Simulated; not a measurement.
# The series with 47 electrons, Ag to No⁵⁵⁺

What does a rising nuclear charge do to the levels of a fixed set of electrons? The series is run ion by ion, each ion in its NIST ground configuration.

Method: scalar-relativistic Kohn-Sham, PBE, spin-polarised, spherical densities, point nucleus; open shells are filled with parallel spins first. Code: a radial shooting solver on a logarithmic mesh, Libxc functionals.

### Step 1. The atom as given

| Item | Value |
| --- | --- |
| electrons | 47 |
| ions | Ag, Te⁵⁺, La¹⁰⁺, Sm¹⁵⁺, Ho²⁰⁺, Hf²⁵⁺, Ir³⁰⁺, Pb³⁵⁺, Fr⁴⁰⁺, U⁴⁵⁺, Bk⁵⁰⁺, No⁵⁵⁺ |
| configuration | NIST ground configuration of each |

In the logs a row gives level, spin channel, occupation and eigenvalue; Etot, Ekin, Encl (electron-nucleus), Eh (Hartree) and Exc are energies, all in hartree; err is the last residual, it the number of iterations.

### Step 2. Ag, [Kr] 4d10 5s1

Settings of this run:

```text
Z 47
configuration [Kr] 4d10 5s1
relativity scalar-relativistic
functional pbe,pbe
spin polarised
nucleus point
c 137.035999084
```

The program printed:

```text
1s      1   1.0000        -930.87548089
2s      1   1.0000        -137.05592647
2p      1   3.0000        -122.93271004
3s      1   1.0000         -25.12474276
3p      1   3.0000         -20.48607651
3d      1   5.0000         -13.17226911
4s      1   1.0000          -3.49142564
4p      1   3.0000          -2.15095378
4d      1   5.0000          -0.27574546
5s      1   1.0000          -0.17396299
1s      2   1.0000        -930.87482510
2s      2   1.0000        -137.05611226
2p      2   3.0000        -122.93273999
3s      2   1.0000         -25.12435003
3p      2   3.0000         -20.48570381
3d      2   5.0000         -13.17211883
4s      2   1.0000          -3.49167488
4p      2   3.0000          -2.15055606
4d      2   5.0000          -0.26818767
5s      2   0.0000          -0.14543747
Etot -5316.041836238717
Ekin 5522.851989074623
Encl -12850.108817562272
Eh 2160.307191632597
Exc -149.09219938366505
err 6.9576868324792885e-09
it 14
```

The top filled level is 5s up, -4.734 eV.

Sizes of the orbitals, from the radial functions (bohr):

```csv
level,occupation,energy (eV),<r>,outermost maximum (interpolated),90 % within,nodes
4s down,1,-95.013,0.9119,0.823,1.32,3
4s up,1,-95.007,0.9122,0.822,1.33,3
4p up,3,-58.530,1.002,0.877,1.48,2
4p down,3,-58.520,1.000,0.877,1.48,2
4d up,5,-7.503,1.429,1.04,2.34,1
4d down,5,-7.298,1.407,1.04,2.29,1
5s up,1,-4.734,3.143,2.51,4.82,4
5s down,0,-3.958,3.146,2.49,4.83,4
```

The radial density on a logarithmic grid:

```csv
r (bohr),4πr²ρ (e/bohr)
0.00143,2.352
0.00221,4.922
0.00343,10.03
0.00532,19.17
0.00826,33.25
0.0128,49.69
0.0198,59.78
0.0307,56.27
0.0476,52.26
0.0739,68.86
0.115,72.37
0.177,51.34
0.275,60.74
0.426,37.79
0.662,16.71
1.03,17.33
1.58,6.845
2.46,1.710
3.82,0.3604
5.93,0.03945
```

### Step 3. Te⁵⁺, [Kr] 4d10 5s1

Settings of this run:

```text
Z 52
configuration [Kr] 4d10 5s1 5p0 6s0 4f0
relativity scalar-relativistic
functional pbe,pbe
spin polarised
nucleus point
c 137.035999084
```

The program printed:

```text
1s      1   1.0000       -1164.54231455
2s      1   1.0000        -180.40799511
2p      1   3.0000        -162.16992249
3s      1   1.0000         -37.62297992
3p      1   3.0000         -31.69452707
3d      1   5.0000         -22.73282753
4s      1   1.0000          -8.16844400
4p      1   3.0000          -6.32828747
4d      1   5.0000          -3.63854005
5s      1   1.0000          -2.41356963
5p      1   0.0000          -1.95149198
6s      1   0.0000          -1.14931168
4f      1   0.0000          -1.19250025
1s      2   1.0000       -1164.53990124
2s      2   1.0000        -180.40675509
2p      2   3.0000        -162.16857194
3s      2   1.0000         -37.62078226
3p      2   3.0000         -31.69228091
3d      2   5.0000         -22.73080860
4s      2   1.0000          -8.16285670
4p      2   3.0000          -6.32123070
4d      2   5.0000          -3.62536935
5s      2   0.0000          -2.36443944
5p      2   0.0000          -1.90044468
6s      2   0.0000          -1.09481676
4f      2   0.0000          -1.15048232
Etot -6788.976108404245
Ekin 7113.599143980563
Encl -16322.099386276284
Eh 2593.397018254289
Exc -173.87288436281108
err 2.23712592953837e-09
it 15
```

The top filled level is 5s up, -65.677 eV.

### Step 4. La¹⁰⁺, [Kr] 4d10 5s1

Input: that of step 3 with these lines changed.

```diff
@@ -1,2 +1,2 @@
-Z 52
+Z 57
 configuration [Kr] 4d10 5s1 5p0 6s0 4f0
```

The program printed:

```text
1s      1   1.0000       -1429.61090165
2s      1   1.0000        -232.10005300
2p      1   3.0000        -208.58254436
3s      1   1.0000         -53.81694316
3p      1   3.0000         -46.30632269
3d      1   5.0000         -35.52276920
4s      1   1.0000         -14.98325652
4p      1   3.0000         -12.52463539
4d      1   5.0000          -8.95354292
5s      1   1.0000          -5.97189547
5p      1   0.0000          -5.18578932
6s      1   0.0000          -3.26021182
4f      1   0.0000          -5.11863362
1s      2   1.0000       -1429.60651227
2s      2   1.0000        -232.09741222
2p      2   3.0000        -208.57980924
3s      2   1.0000         -53.81302880
3p      2   3.0000         -46.30231471
3d      2   5.0000         -35.51907054
4s      2   1.0000         -14.97305116
4p      2   3.0000         -12.51263761
4d      2   5.0000          -8.93660988
5s      2   0.0000          -5.90880728
5p      2   0.0000          -5.12023901
6s      2   0.0000          -3.17872012
4f      2   0.0000          -5.09028117
Etot -8467.89916414743
Ekin 8958.815276139567
Encl -20240.70663146366
Eh 3012.5457903425754
Exc -198.55359916591087
err 2.330610006339532e-09
it 15
```

5s up is the highest filled level (-162.50 eV).

### Step 5. Sm¹⁵⁺, [Kr] 4d10 4f1

Settings of this run:

```text
Z 62
configuration [Kr] 4d10 4f1 5s0 5p0 5d0
relativity scalar-relativistic
functional pbe,pbe
spin polarised
nucleus point
c 137.035999084
```

The program printed:

```text
1s      1   1.0000       -1727.09920675
2s      1   1.0000        -291.93202678
2p      1   3.0000        -261.64610912
3s      1   1.0000         -73.09188207
3p      1   3.0000         -63.62411536
3d      1   5.0000         -50.81339051
4s      1   1.0000         -23.35722641
4p      1   3.0000         -20.16205959
4d      1   5.0000         -15.66285960
4f      1   1.0000         -10.68860045
5s      1   0.0000         -10.55011538
5p      1   0.0000          -9.40924224
5d      1   0.0000          -7.77562958
1s      2   1.0000       -1727.09935853
2s      2   1.0000        -291.93173258
2p      2   3.0000        -261.64597281
3s      2   1.0000         -73.07094064
3p      2   3.0000         -63.60333131
3d      2   5.0000         -50.79742623
4s      2   1.0000         -23.31097241
4p      2   3.0000         -20.11654461
4d      2   5.0000         -15.61797961
4f      2   0.0000         -10.64299723
5s      2   0.0000         -10.52003266
5p      2   0.0000          -9.38039124
5d      2   0.0000          -7.74708265
Etot -10358.4812873954
Ekin 11078.171733471718
Encl -24661.15189685201
Eh 3448.6940925650606
Exc -224.1952165801673
err 1.2248965849474086e-08
it 14
```

4f up is the highest filled level (-290.85 eV).

### Step 6. Ho²⁰⁺, [Kr] 4d10 4f1

Input: that of step 5 with these lines changed.

```diff
@@ -1,2 +1,2 @@
-Z 62
+Z 67
 configuration [Kr] 4d10 4f1 5s0 5p0 5d0
```

The program printed:

```text
1s      1   1.0000       -2059.41437538
2s      1   1.0000        -361.05629090
2p      1   3.0000        -322.07956686
3s      1   1.0000         -96.30938723
3p      1   3.0000         -84.39869697
3d      1   5.0000         -69.30663496
4s      1   1.0000         -33.89307078
4p      1   3.0000         -29.78480442
4d      1   5.0000         -24.26038146
4f      1   1.0000         -18.17880420
5s      1   0.0000         -16.42025972
5p      1   0.0000         -14.84817816
5d      1   0.0000         -12.67727767
1s      2   1.0000       -2059.41451805
2s      2   1.0000        -361.05557241
2p      2   3.0000        -322.07910051
3s      2   1.0000         -96.27893040
3p      2   3.0000         -84.36840436
3d      2   5.0000         -69.28356078
4s      2   1.0000         -33.83782026
4p      2   3.0000         -29.73130909
4d      2   5.0000         -24.20779291
4f      2   0.0000         -18.12296075
5s      2   0.0000         -16.39056745
5p      2   0.0000         -14.82026171
5d      2   0.0000         -12.65048886
Etot -12469.142847117999
Ekin 13499.674106951594
Encl -29592.657292199776
Eh 3873.632777776353
Exc -249.79243964616904
err 4.911892519652039e-09
it 14
```

Highest occupied level: 4f up at -494.67 eV.

### Step 7. Hf²⁵⁺, [Kr] 4d10 4f1

Input: that of step 6 with these lines changed.

```diff
@@ -1,2 +1,2 @@
-Z 67
+Z 72
 configuration [Kr] 4d10 4f1 5s0 5p0 5d0
```

The program printed:

```text
1s      1   1.0000       -2428.63345435
2s      1   1.0000        -439.87752313
2p      1   3.0000        -389.76769227
3s      1   1.0000        -123.32800004
3p      1   3.0000        -108.35320827
3d      1   5.0000         -90.68144659
4s      1   1.0000         -46.38302488
4p      1   3.0000         -41.14948412
4d      1   5.0000         -34.49959089
4f      1   1.0000         -27.31859778
5s      1   0.0000         -23.47961836
5p      1   0.0000         -21.38838715
5d      1   0.0000         -18.64141180
1s      2   1.0000       -2428.63359413
2s      2   1.0000        -439.87638030
2p      2   3.0000        -389.76687882
3s      2   1.0000        -123.28851202
3p      2   3.0000        -108.31369774
3d      2   5.0000         -90.65146809
4s      2   1.0000         -46.32009600
4p      2   3.0000         -41.08921768
4d      2   5.0000         -34.43999211
4f      2   0.0000         -27.25253563
5s      2   0.0000         -23.44888503
5p      2   0.0000         -21.35979352
5d      2   0.0000         -18.61408712
Etot -14807.694312844087
Ekin 16254.598887594242
Encl -35088.31594781198
Eh 4301.937393973987
Exc -275.9146466003387
err 2.8546834488157125e-09
it 14
```

The top filled level is 4f up, -743.38 eV.

### Step 8. Ir³⁰⁺, [Kr] 4d10 4f1

Input: that of step 7 with these lines changed.

```diff
@@ -1,2 +1,2 @@
-Z 72
+Z 77
 configuration [Kr] 4d10 4f1 5s0 5p0 5d0
```

The program printed:

```text
1s      1   1.0000       -2837.54462649
2s      1   1.0000        -529.21622128
2p      1   3.0000        -464.86640465
3s      1   1.0000        -154.36562132
3p      1   3.0000        -135.53176702
3d      1   5.0000        -114.92689397
4s      1   1.0000         -60.89876015
4p      1   3.0000         -54.26763453
4d      1   5.0000         -46.36992211
4f      1   1.0000         -38.07257742
5s      1   0.0000         -31.75797641
5p      1   0.0000         -29.03165208
5d      1   0.0000         -25.65681769
1s      2   1.0000       -2837.54476670
2s      2   1.0000        -529.21466809
2p      2   3.0000        -464.86522902
3s      2   1.0000        -154.31766175
3p      2   3.0000        -135.48332868
3d      2   5.0000        -114.89016169
4s      2   1.0000         -60.82857841
4p      2   3.0000         -54.20108520
4d      2   5.0000         -46.30362560
4f      2   0.0000         -37.99642817
5s      2   0.0000         -31.72539054
5p      2   0.0000         -29.00157463
5d      2   0.0000         -25.62794474
Etot -17384.65669504463
Ekin 19384.40284591484
Encl -41201.72396049538
Eh 4735.352857484417
Exc -302.688437948504
err 1.7246184975220714e-09
it 14
```

4f up is the highest filled level (-1036.0 eV).

### Step 9. Pb³⁵⁺, [Kr] 4d10 4f1

Input: that of step 8 with these lines changed.

```diff
@@ -1,2 +1,2 @@
-Z 77
+Z 82
 configuration [Kr] 4d10 4f1 5s0 5p0 5d0
```

The program printed:

```text
1s      1   1.0000       -3289.57975395
2s      1   1.0000        -630.10294599
2p      1   3.0000        -547.55882026
3s      1   1.0000        -189.70824282
3p      1   3.0000        -165.99801295
3d      1   5.0000        -142.04432424
4s      1   1.0000         -77.54212281
4p      1   3.0000         -69.16349213
4d      1   5.0000         -59.87062470
4f      1   1.0000         -50.42267797
5s      1   0.0000         -41.30021499
5p      1   0.0000         -37.78786324
5d      1   0.0000         -33.72024445
1s      2   1.0000       -3289.57989626
2s      2   1.0000        -630.10101325
2p      2   3.0000        -547.55727264
3s      2   1.0000        -189.65243364
3p      2   3.0000        -165.94092953
3d      2   5.0000        -142.00095392
4s      2   1.0000         -77.46468910
4p      2   3.0000         -69.09083666
4d      2   5.0000         -59.79778350
4f      2   0.0000         -50.33657385
5s      2   0.0000         -41.26523312
5p      2   0.0000         -37.75583954
5d      2   0.0000         -33.68930807
Etot -20212.740887934353
Ekin 22942.67112470909
Encl -48000.47643653496
Eh 5175.313555254853
Exc -330.2491313633311
err 1.446021703923073e-09
it 14
```

Highest occupied level: 4f up at -1372.1 eV.

### Step 10. Fr⁴⁰⁺, [Kr] 4d10 4f1

Input: that of step 9 with these lines changed.

```diff
@@ -1,2 +1,2 @@
-Z 82
+Z 87
 configuration [Kr] 4d10 4f1 5s0 5p0 5d0
```

The program printed:

```text
1s      1   1.0000       -3789.00890174
2s      1   1.0000        -743.83760067
2p      1   3.0000        -638.05125498
3s      1   1.0000        -229.72117608
3p      1   3.0000        -199.82995522
3d      1   5.0000        -172.04187228
4s      1   1.0000         -96.44588255
4p      1   3.0000         -85.86954903
4d      1   5.0000         -75.00630498
4f      1   1.0000         -64.35907923
5s      1   0.0000         -52.16596995
5p      1   0.0000         -47.67213085
5d      1   0.0000         -42.83279426
1s      2   1.0000       -3789.00904698
2s      2   1.0000        -743.83533565
2p      2   3.0000        -638.04933152
3s      2   1.0000        -229.65820749
3p      2   3.0000        -199.76450276
3d      2   5.0000        -171.99195657
4s      2   1.0000         -96.36094969
4p      2   3.0000         -85.79080537
4d      2   5.0000         -74.92699140
4f      2   0.0000         -64.26313378
5s      2   0.0000         -52.12816126
5p      2   0.0000         -47.63785633
5d      2   0.0000         -42.79949565
Etot -23307.428255158222
Ekin 27000.088051389663
Encl -55571.94906867496
Eh 5623.188386533493
Exc -358.75562440641437
err 1.2924584073505048e-09
it 14
```

Highest occupied level: 4f up at -1751.3 eV.

### Step 11. U⁴⁵⁺, [Kr] 4d10 4f1

Input: that of step 10 with these lines changed.

```diff
@@ -1,2 +1,2 @@
-Z 87
+Z 92
 configuration [Kr] 4d10 4f1 5s0 5p0 5d0
```

The program printed:

```text
1s      1   1.0000       -4341.22865564
2s      1   1.0000        -872.08129574
2p      1   3.0000        -736.57166333
3s      1   1.0000        -274.87114146
3p      1   3.0000        -237.11794083
3d      1   5.0000        -204.93189669
4s      1   1.0000        -117.77999834
4p      1   3.0000        -104.42486282
4d      1   5.0000         -91.78500422
4f      1   1.0000         -79.87649842
5s      1   0.0000         -64.43192417
5p      1   0.0000         -58.70356804
5d      1   0.0000         -52.99831821
1s      2   1.0000       -4341.22880420
2s      2   1.0000        -872.07876084
2p      2   3.0000        -736.56936587
3s      2   1.0000        -274.80178851
3p      2   3.0000        -237.04439241
3d      2   5.0000        -204.87551282
4s      2   1.0000        -117.68714256
4p      2   3.0000        -104.33995610
4d      2   5.0000         -91.69924297
4f      2   0.0000         -79.77080601
5s      2   0.0000         -64.39089628
5p      2   0.0000         -58.66681530
5d      2   0.0000         -52.96246270
Etot -26687.83802230684
Ekin 31652.361234351007
Encl -64032.2093206699
Eh 6080.415831774912
Exc -388.4057677628631
err 1.0360424764247494e-09
it 14
```

The top filled level is 4f up, -2173.6 eV.

### Step 12. Bk⁵⁰⁺, [Kr] 4d10 4f1

Input: that of step 11 with these lines changed.

```diff
@@ -1,2 +1,2 @@
-Z 92
+Z 97
 configuration [Kr] 4d10 4f1 5s0 5p0 5d0
```

The program printed:

```text
1s      1   1.0000       -4953.20003366
2s      1   1.0000       -1016.99811413
2p      1   3.0000        -843.36870521
3s      1   1.0000        -325.76203791
3p      1   3.0000        -277.96377249
3d      1   5.0000        -240.72943652
4s      1   1.0000        -141.76304985
4p      1   3.0000        -124.87434686
4d      1   5.0000        -110.21718251
4f      1   1.0000         -96.97236908
5s      1   0.0000         -78.19641317
5p      1   0.0000         -70.90473324
5d      1   0.0000         -64.22258998
1s      2   1.0000       -4953.20018566
2s      2   1.0000       -1016.99538523
2p      2   3.0000        -843.36604078
3s      2   1.0000        -325.68718524
3p      2   3.0000        -277.88240302
3d      2   5.0000        -240.66665182
4s      2   1.0000        -141.66169682
4p      2   3.0000        -124.78314047
4d      2   5.0000        -110.12496598
4f      2   0.0000         -96.85700837
5s      2   0.0000         -78.15177113
5p      2   0.0000         -70.86531374
5d      2   0.0000         -64.18403706
Etot -30378.04523646958
Ekin 37033.4017076741
Encl -73540.60517870096
Eh 6548.6162821225225
Exc -419.4580475652414
err 1.6649708543789616e-08
it 13
```

Highest occupied level: 4f up at -2638.8 eV.

### Step 13. No⁵⁵⁺, [Kr] 4d10 4f1

Input: that of step 12 with these lines changed.

```diff
@@ -1,2 +1,2 @@
-Z 97
+Z 102
 configuration [Kr] 4d10 4f1 5s0 5p0 5d0
```

The program printed:

```text
1s      1   1.0000       -5634.14100430
2s      1   1.0000       -1181.48123722
2p      1   3.0000        -958.71050235
3s      1   1.0000        -383.19243873
3p      1   3.0000        -322.48020460
3d      1   5.0000        -279.45097207
4s      1   1.0000        -168.68103729
4p      1   3.0000        -147.26844597
4d      1   5.0000        -130.31505606
4f      1   1.0000        -115.64579379
5s      1   0.0000         -93.58715992
5p      1   0.0000         -84.30136019
5d      1   0.0000         -76.51281129
1s      2   1.0000       -5634.14115975
2s      2   1.0000       -1181.47840210
2p      2   3.0000        -958.70748262
3s      2   1.0000        -383.11311413
3p      2   3.0000        -322.39129626
3d      2   5.0000        -279.38184865
4s      2   1.0000        -168.57046507
4p      2   3.0000        -147.17075639
4d      2   5.0000        -130.21635101
4f      2   0.0000        -115.52083162
5s      2   0.0000         -93.53847827
5p      2   0.0000         -84.25910439
5d      2   0.0000         -76.47145022
Etot -34409.16113785398
Ekin 43338.4623928581
Encl -84325.08039504515
Eh 7029.723707652918
Exc -452.26684331984904
err 5.002455686594856e-10
it 15
```

Highest occupied level: 4f up at -3146.9 eV.

### Step 14. Results

```csv
ion,E (hartree),ε(4p down) (eV),ε(4d up) (eV),ε(4d down) (eV),"ε(5s up, empty in some) (eV)","ε(5s down, empty) (eV)",<r>(4d down) (bohr)
Ag,-5316.04184,-58.520,-7.503,-7.298,-4.734,-3.958,1.407
Te⁵⁺,-6788.97611,-172.01,-99.010,-98.651,-65.677,-64.340,0.9502
La¹⁰⁺,-8467.8992,-340.49,-243.64,-243.18,-162.50,-160.79,0.7482
Sm¹⁵⁺,-10358.4813,-547.40,-426.21,-424.99,-287.08,-286.26,0.6291
Ho²⁰⁺,-12469.1428,-809.03,-660.16,-658.73,-446.82,-446.01,0.5409
Hf²⁵⁺,-14807.6943,-1118.1,-938.78,-937.16,-638.91,-638.08,0.4751
Ir³⁰⁺,-17384.6567,-1474.9,-1261.8,-1260.0,-864.18,-863.29,0.4239
Pb³⁵⁺,-20212.7409,-1880.1,-1629.2,-1627.2,-1123.8,-1122.9,0.3828
Fr⁴⁰⁺,-23307.4283,-2334.5,-2041.0,-2038.9,-1419.5,-1418.5,0.3490
U⁴⁵⁺,-26687.8380,-2839.2,-2497.6,-2495.3,-1753.3,-1752.2,0.3206
Bk⁵⁰⁺,-30378.0452,-3395.5,-2999.2,-2996.7,-2127.8,-2126.6,0.2965
No⁵⁵⁺,-34409.1611,-4004.7,-3546.1,-3543.4,-2546.6,-2545.3,0.2756
```

What this shows: Between Ag and No⁵⁵⁺, 4d down binds 486 times more strongly and its mean radius falls by a factor 5.11. The order of these tabulated levels, which need not hold every outer shell, does not change along the series.

Cost: 12 timed runs behind this needed 0.22 to 0.27 s of wall time each (median 0.25 s), on one thread (processor not recorded).
